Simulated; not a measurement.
# H₄O₂S₂Zr: a spread of methods and bases, part 2 of 2

Gaussian basis; the settings change from run to run. The steps go on from the part before.

**9. r2SCANh/def2-mTZVPP**

Options: density fitting with def2-universal-jkfit, a grid of angular degree 47, a point charge of -1.00 e beside it, D3(BJ) with three-body dispersion, the search for lower states set to full.

Contents of in.yaml:

```yaml
crystal:
  periodic: [false, false, false]
  atoms:
    - {symbol: O, position_ang: [-1.112903, 0.468439, 1.588154]}
    - {symbol: Zr, position_ang: [0.056781, 0.029821, 0.154153]}
    - {symbol: O, position_ang: [1.910212, -0.066814, 0.569434]}
    - {symbol: S, position_ang: [-0.786232, -2.130195, -0.667245]}
    - {symbol: S, position_ang: [-0.068546, 1.703121, -1.644823]}
    - {symbol: H, position_ang: [-1.554690, 0.787209, 2.370376]}
    - {symbol: H, position_ang: [2.778941, -0.172808, 0.947329]}
    - {symbol: H, position_ang: [0.184457, -2.201415, -1.598251]}
    - {symbol: H, position_ang: [-1.408029, 1.582631, -1.719136]}
basis:
  gaussian: {orbitals: def2-mTZVPP, fitting: {mean_field: def2-universal-jkfit}, final_grid: {core_spheres: 20, valence_spheres: 16, degree: 47}, point_charges: [{charge: -1.00, position_ang: [5.594, 0.018, -0.205]}]}
hamiltonian: {xc: {name: r2SCANh}, dispersion: d3bjatm}
scf: {lower_state_search: full}
```

The run is started by

```sh
dft run in.yaml --threads 4 --pin off --events-out ev --progress --plain --max-ram 10444MiB
```

The log of the run:

```text
Functional definition: r2SCANh
  name "r2SCANh"
  cite "Bursch, Neugebauer, Ehlert & Grimme, J. Chem. Phys. 156, 134105 (2022) doi:10.1063/5.0086040"
  cite "Furness, Kaplan, Ning, Perdew & Sun, J. Phys. Chem. Lett. 11, 8208 (2020) doi:10.1021/acs.jpclett.0c02405"
  cite "Furness, Kaplan, Ning, Perdew & Sun, J. Phys. Chem. Lett. 11, 9248 (2020) doi:10.1021/acs.jpclett.0c03077"
  parent r2scan
  parameter a = 0.1
  parameter k0 = 0.174
  parameter k1 = 0.065
  parameter a1 = 4.9479
  exchange = (1 - a)*r2scan_x(k0 = k0, k1 = k1, a1 = a1) + a*exact_x
  correlation = r2scan_c
737 factors; integrals over basis functions are off by at most 9.2e-1 eV
mean field evaluation 1: about -27104.4172 eV, gradient 8.3e1 eV
mean field evaluation 2: about -27104.4169 eV, gradient 8.3e1 eV
mean field evaluation 4: about -27113.0796 eV, gradient 3.1e1 eV
mean field evaluation 8: about -27115.7676 eV, gradient 1.0e0 eV
mean field evaluation 16: about -27115.7669 eV, gradient 2.2e-4 eV
mean field evaluation 32: about -27115.7668 eV, gradient 2.0e-1 eV
mean field evaluation 64: about -27109.6659 eV, gradient 4.3e1 eV
mean field -27115.76686275 eV, -996.4860524791 hartree, gradient 1.0e-5 eV, S^2 0.000000; 3 other end points of the search recorded, 0 dependent functions left out
reference -27115.76688509 eV, -996.4860533001 hartree; 32, 32 occupied and 123, 123 virtual orbitals, 737 factors
Total energy: -27115.84452465 eV, -996.4889065015 hartree
```

It took 5.5 s on 4 threads of Intel Xeon 6975P-C, shared host.

**10. PBEsol/x2c-TZVPPall**

Options: D4 dispersion.

Edit in.yaml of step 9 so:

```diff
@@ -13,4 +13,4 @@
 basis:
-  gaussian: {orbitals: def2-mTZVPP, fitting: {mean_field: def2-universal-jkfit}, final_grid: {core_spheres: 20, valence_spheres: 16, degree: 47}, point_charges: [{charge: -1.00, position_ang: [5.594, 0.018, -0.205]}]}
-hamiltonian: {xc: {name: r2SCANh}, dispersion: d3bjatm}
-scf: {lower_state_search: full}
+  gaussian: {orbitals: x2c-TZVPPall}
+hamiltonian: {xc: {name: PBEsol}, dispersion: d4}
+output: {forces: true}
```

The command is unchanged.

The log of the run:

```text
Functional definition: PBEsol
  name "PBEsol"
  cite "Perdew et al., Phys. Rev. Lett. 100, 136406 (2008) doi:10.1103/PhysRevLett.100.136406"
  cite "Perdew, Burke & Ernzerhof, Phys. Rev. Lett. 77, 3865 (1996) doi:10.1103/PhysRevLett.77.3865"
  parent pbesol
  exchange = pbesol_x
  correlation = pbesol_c
1661 factors; their error is unknown
mean field evaluation 1: about -123675.7748 eV, gradient 9.4e1 eV
mean field evaluation 2: about -123531.8064 eV, gradient 2.7e2 eV
mean field evaluation 4: about -123687.7874 eV, gradient 3.3e1 eV
mean field evaluation 8: about -123690.4328 eV, gradient 3.4e-1 eV
mean field evaluation 16: about -123690.4072 eV, gradient 4.1e-4 eV
mean field -123690.40716787 eV, -4545.5386230502 hartree, gradient 2.3e-5 eV, S^2 0.000000; 0 other end points of the search recorded, 0 dependent functions left out
the calculation of the forces begins
reference -123690.40724390 eV, -4545.5386258439 hartree; 46, 46 occupied and 235, 235 virtual orbitals, 1661 factors
Total energy: -123690.49891169 eV, -4545.5419945731 hartree
Relativity: scalar
Atom 0 at    -1.112903     0.468439     1.588154 Å, force     0.250279    -0.220471    -0.501055 eV/Å
Atom 1 at     0.056781     0.029821     0.154153 Å, force    -0.022367    -0.012462    -0.064350 eV/Å
Atom 2 at     1.910212    -0.066814     0.569434 Å, force    -0.532396     0.079340    -0.266698 eV/Å
Atom 3 at    -0.786232    -2.130195    -0.667245 Å, force    -0.223571     0.056905     0.238706 eV/Å
Atom 4 at    -0.068546     1.703121    -1.644823 Å, force     0.326646    -0.003678     0.047782 eV/Å
Atom 5 at    -1.554690     0.787209     2.370376 Å, force    -0.267211     0.203751     0.493006 eV/Å
Atom 6 at     2.778941    -0.172808     0.947329 Å, force     0.537978    -0.067206     0.245526 eV/Å
Atom 7 at     0.184457    -2.201415    -1.598251 Å, force     0.228046     0.006000    -0.197934 eV/Å
Atom 8 at    -1.408029     1.582631    -1.719136 Å, force    -0.297405    -0.042179     0.005016 eV/Å
Dipole moment:     0.216728     0.107641     0.587565 e Å
```

It took 2.7 s on 4 threads of Intel Xeon 6975P-C, shared host; peak memory 0.52 GiB.

Largest force 0.602 eV/Å, dipole 3.05 D.

**11. The runs in one table**

| level | charge | multiplicity | geometry | functions | energy (eV) | time |
| --- | --- | --- | --- | --- | --- | --- |
| LC-wPBE/x2c-TZVPPall | 0 | 1 | relaxed | 281 | -123800.892 | 4.2 s |
| r2SCANh/x2c-TZVPPall | -1 | 2 | relaxed | 281 | -123814.912 | 2.2 min |
| r2SCAN50/def2-TZVPP | 0 | 1 | relaxed | 258 | -27113.081 | 7.5 s |
| r2SCAN/def2-SVP | 0 | 1 | shaken, point charge | 115 | -27099.264 | 1.6 s |
| revPBE0/def2-TZVPD | 0 | 1 | scaled | 248 | -27113.499 | 1.9 s |
| wPBEh/def2-TZVPD | 0 | 3 | relaxed | 248 | -27104.370 | 38 s |
| B97M-V/def2-TZVPP | 0 | 1 | relaxed, point charge | 258 | -27113.269 | 5 s |
| r2SCANh/def2-mTZVPP | 0 | 1 | relaxed, point charge | 155 | -27115.845 | 5.5 s |
| PBEsol/x2c-TZVPPall | 0 | 1 | relaxed | 281 | -123690.499 | 2.7 s |

**12. What came out**

The summary covers parts 1 to 2.

```
                                         quantity                          value
                                             runs                              9
                                         quickest         r2SCAN/def2-SVP, 1.6 s
                                          slowest  r2SCANh/x2c-TZVPPall, 2.2 min
spread of total energies, same state and geometry                     96687.8 eV
                  dipole, same state and geometry                 3.05 to 3.33 D
```

In words: Run time spans a factor of 83, from r2SCAN/def2-SVP to r2SCANh/x2c-TZVPPall. The jobs differ in tasks and options as well as level. The totals spread over 96688 eV; they can't be compared across methods or bases. Some of these runs are scalar-relativistic and others not, which shifts the totals of all-electron atoms past neon by eV; core potentials, where a basis has them, take the core out of the total altogether. At the PBE0-D4/def2-TZVP geometry and in the same state, runs without warnings or point charges leave forces up to 0.72 eV/Å (r2SCAN50/def2-TZVPP). At that geometry and state the dipole changes by 9 % between the lowest and highest value.
